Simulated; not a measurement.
**CHGeSi (quartet): trial inputs and their diagnosis at a displaced geometry (v1)**

3 inputs are run for CHGeSi (quartet) as typed; the log has to tell whether the result can be used and what must change.

Computed with an electronic-structure code, Gaussian basis. Level: the settings change from run to run.

22 further runs of the same task are left out: 10 that didn't finish, 12 set aside as unsound or not needed.

## 1. What is computed

The geometry is a PBE0/def2-TZVP stationary point (not a proven minimum) with its atoms shifted at random (size 0.040 Å). No spin-orbit coupling is included. The filled d shell of Ge may be among the frozen orbitals whatever the setting's name suggests; the logs give the count.

4 atoms, charge 0, spin multiplicity 4.

Atoms are counted from 1 here; the program's logs count them from 0.

Bond lengths: C1–Si2 1.756 Å, C1–Ge3 2.149 Å, Si2–Ge3 2.366 Å, Si2–H4 1.484 Å. Angles: Si2–C1–Ge3 73.8°, C1–Si2–Ge3 60.7°, C1–Si2–H4 123.5°, Ge3–Si2–H4 175.7°, C1–Ge3–Si2 45.5°.

Geometry (Å):

```xyz
4
CHGeSi
C    -0.0294   -1.3184    0.8207
Si   -0.0302    0.2681    1.5739
Ge    0.0177    0.1077   -0.7865
H    -0.0850    0.4772    3.0422
```

## 2. Input 1

in.yaml

```yaml
crystal:
  periodic: [false, false, false]
  atoms:
    - {symbol: C, position_ang: [-0.029400, -1.318450, 0.820674]}
    - {symbol: Si, position_ang: [-0.030233, 0.268116, 1.573929]}
    - {symbol: Ge, position_ang: [0.017731, 0.107714, -0.786451]}
    - {symbol: H, position_ang: [-0.085046, 0.477225, 3.042229]}
basis:
  gaussian: {orbitals: cc-pVDZ, point_charges: [{charge: -1.00, position_ang: [3.394, -0.447, 0.195]}]}
magnetization: {spin_polarized: false, initial_magnetization: 3}
correlation: {method: fic_mrcisd_q, electrons: outside_noble_gas, active_space: {window: {electrons: 6, orbitals: 5}}}
```

On the command line:

```
dft run in.yaml --threads 1 --pin off --events-out ev --progress --plain --max-ram 2393MiB
```

What it wrote:

```text
Functional definition: HF
  name "HF"
  cite "Fock, Z. Phys. 61, 126 (1930) doi:10.1007/BF01340294"
  parent pbe
  exchange = exact_x
  correlation = 0
689 factors; integrals over basis functions are off by at most 1.1e-3 eV
mean field evaluation 1: about -65372.1751 eV, gradient 1.9e1 eV
mean field evaluation 2: about -65372.1814 eV, gradient 1.9e1 eV
mean field evaluation 4: about -65374.2754 eV, gradient 3.0e0 eV
mean field evaluation 8: about -65374.6674 eV, gradient 7.9e-1 eV
mean field evaluation 16: about -65374.6983 eV, gradient 8.5e-2 eV
mean field evaluation 32: about -65375.0273 eV, gradient 6.0e-1 eV
mean field evaluation 64: about -65375.1130 eV, gradient 9.8e-1 eV
mean field evaluation 96: about -65374.9956 eV, gradient 1.7e-1 eV
mean field evaluation 128: about -65374.6984 eV, gradient 1.4e-3 eV
mean field -65375.12548319 eV, -2402.4915486557 hartree, gradient 4.2e-6 eV, S^2 3.750000; 15 other end points of the search recorded, 0 dependent functions left out
reference -65375.12548319 eV, -2402.4915486557 hartree; 28, 25 occupied and 36, 39 virtual orbitals, 689 factors
Error: 6 electrons in 5 orbitals form no window around the highest filled level of the reference
```

It took 9.5 s on 1 thread of Arm Neoverse V1, shared host.

Diagnosis: The run stopped with an error. The active window can't be built from these electrons and orbitals. To mend it, choose counts that fit the spin, the electrons and the basis.

## 3. Input 2

in.yaml

```yaml
crystal:
  periodic: [false, false, false]
  atoms:
    - {symbol: C, position_ang: [-0.029400, -1.318450, 0.820674]}
    - {symbol: Si, position_ang: [-0.030233, 0.268116, 1.573929]}
    - {symbol: Ge, position_ang: [0.017731, 0.107714, -0.786451]}
    - {symbol: H, position_ang: [-0.085046, 0.477225, 3.042229]}
basis:
  gaussian: {orbitals: "6-31G*"}
magnetization: {spin_polarized: false, initial_magnetization: 3}
correlation: {active_space: {ras: {orbitals: [5, 3, 43], electrons: 14, max_holes: 2, max_particles: 2}, fixed_orbitals: true}}
```

The command is unchanged.

What it wrote:

```text
Functional definition: HF
  name "HF"
  cite "Fock, Z. Phys. 61, 126 (1930) doi:10.1007/BF01340294"
  parent pbe
  exchange = exact_x
  correlation = 0
650 factors; integrals over basis functions are off by at most 1.0e-3 eV
mean field evaluation 1: about -65365.1251 eV, gradient 1.7e1 eV
mean field evaluation 2: about -65365.1560 eV, gradient 1.7e1 eV
mean field evaluation 4: about -65366.7985 eV, gradient 3.2e0 eV
mean field evaluation 8: about -65367.0841 eV, gradient 1.1e0 eV
mean field evaluation 16: about -65367.1563 eV, gradient 4.3e-2 eV
mean field evaluation 32: about -65367.3311 eV, gradient 6.9e-3 eV
mean field evaluation 64: about -65367.3088 eV, gradient 1.0e0 eV
mean field evaluation 96: about -65367.3248 eV, gradient 9.9e-2 eV
mean field evaluation 128: about -65367.3174 eV, gradient 1.8e-1 eV
mean field evaluation 160: about -65367.3242 eV, gradient 3.0e-1 eV
mean field evaluation 192: about -65367.1564 eV, gradient 4.2e-2 eV
mean field evaluation 224: about -65367.1557 eV, gradient 1.0e-5 eV
mean field evaluation 256: about -65367.3275 eV, gradient 1.5e-1 eV
mean field -65367.33110488 eV, -2402.2051105360 hartree, gradient 3.2e-6 eV, S^2 3.750000; 13 other end points of the search recorded, 0 dependent functions left out
reference -65367.33110488 eV, -2402.2051105360 hartree; 28, 25 occupied and 43, 46 virtual orbitals, 650 factors
Error: 14 electrons in 51 orbitals form no window around the highest filled level of the reference
```

Wall time 13 s (1 thread of Arm Neoverse V1, shared host).

What is wrong: The run stopped with an error. The electron count of the restricted space is wrong. Fix: count the correlated electrons again.

## 4. Input 3

in.yaml

```yaml
crystal:
  periodic: [false, false, false]
  atoms:
    - {symbol: C, position_ang: [0.019767, 0.568116, 1.873929]}
    - {symbol: Si, position_ang: [-0.030233, 0.268116, 1.573929]}
    - {symbol: Ge, position_ang: [0.017731, 0.107714, -0.786451]}
    - {symbol: H, position_ang: [-0.085046, 0.477225, 3.042229]}
basis:
  gaussian: {orbitals: STO-3G}
magnetization: {spin_polarized: false, initial_magnetization: 3}
correlation: {method: ccsdtq, electrons: outside_noble_gas, diis_vectors: 12}
```

Launched as before.

What it wrote, shortened:

```text
Functional definition: HF
  name "HF"
  cite "Fock, Z. Phys. 61, 126 (1930) doi:10.1007/BF01340294"
  parent pbe
[...]
498 factors; integrals over basis functions are off by at most 3.5e-8 eV
[...]
mean field -64195.80256942 eV, -2359.1522309483 hartree, gradient 3.0e-6 eV, S^2 3.750000; 5 other end points of the search recorded, 0 dependent functions left out
[...]
determinant -64195.80256942 eV, -2359.1522309483 hartree, with singles and doubles -64198.22760531 eV, -2359.2413493736 hartree
determinant -64192.96884959 eV, -2359.0480936654 hartree, with singles and doubles -64194.96949717 eV, -2359.1216161078 hartree
determinant -64192.96572998 eV, -2359.0479790218 hartree, with singles and doubles -64195.14104470 eV, -2359.1279203633 hartree
20 core orbitals not correlated, not the lowest: weight in the atoms' cores, before any rotation towards them, 0.729 or more for the frozen orbitals, at most 0.271 for the correlated occupied ones
reference -64195.80256942 eV, -2359.1522309483 hartree; 8, 5 occupied and 5, 8 virtual orbitals, 498 factors
second order -1.72617565 eV of doubles, -0.03253479 eV of singles
cycle   1  -2.12936379 eV  change   -3.7e-1 eV  update   7.7e-2
[...]
cycle  19  -2.52559242 eV  change   -4.7e-7 eV  update   1.4e-6
Total energy: -64198.32816184 eV, -2359.2450447577 hartree
```

Run time: 23 s. Hardware: 1 thread of Arm Neoverse V1, shared host.

Diagnosis: The run converged, which proves nothing about the input. One atom lies on top of another. The shortest distance is 0.43 Å, against 1.48 Å in the geometry of step 1. Its energy belongs to another geometry. Cure: restore its position.

## 5. How the runs ended

```csv
input,level,ended,cause,time
1,"MRCISD+Q(6,5)/cc-pVDZ",stopped by an error,the active window can't be built from these electrons and orbitals,9.5 s
2,CISD/6-31G*,stopped by an error,the electron count of the restricted space is wrong,13 s
3,CCSDTQ on ROHF/STO-3G,converged,one atom lies on top of another,23 s
```

2 stopped by an error, 1 converged. The input that converges on a wrong geometry or spin is the dangerous one: no error points at it, so geometry and ⟨S²⟩ have to be checked.
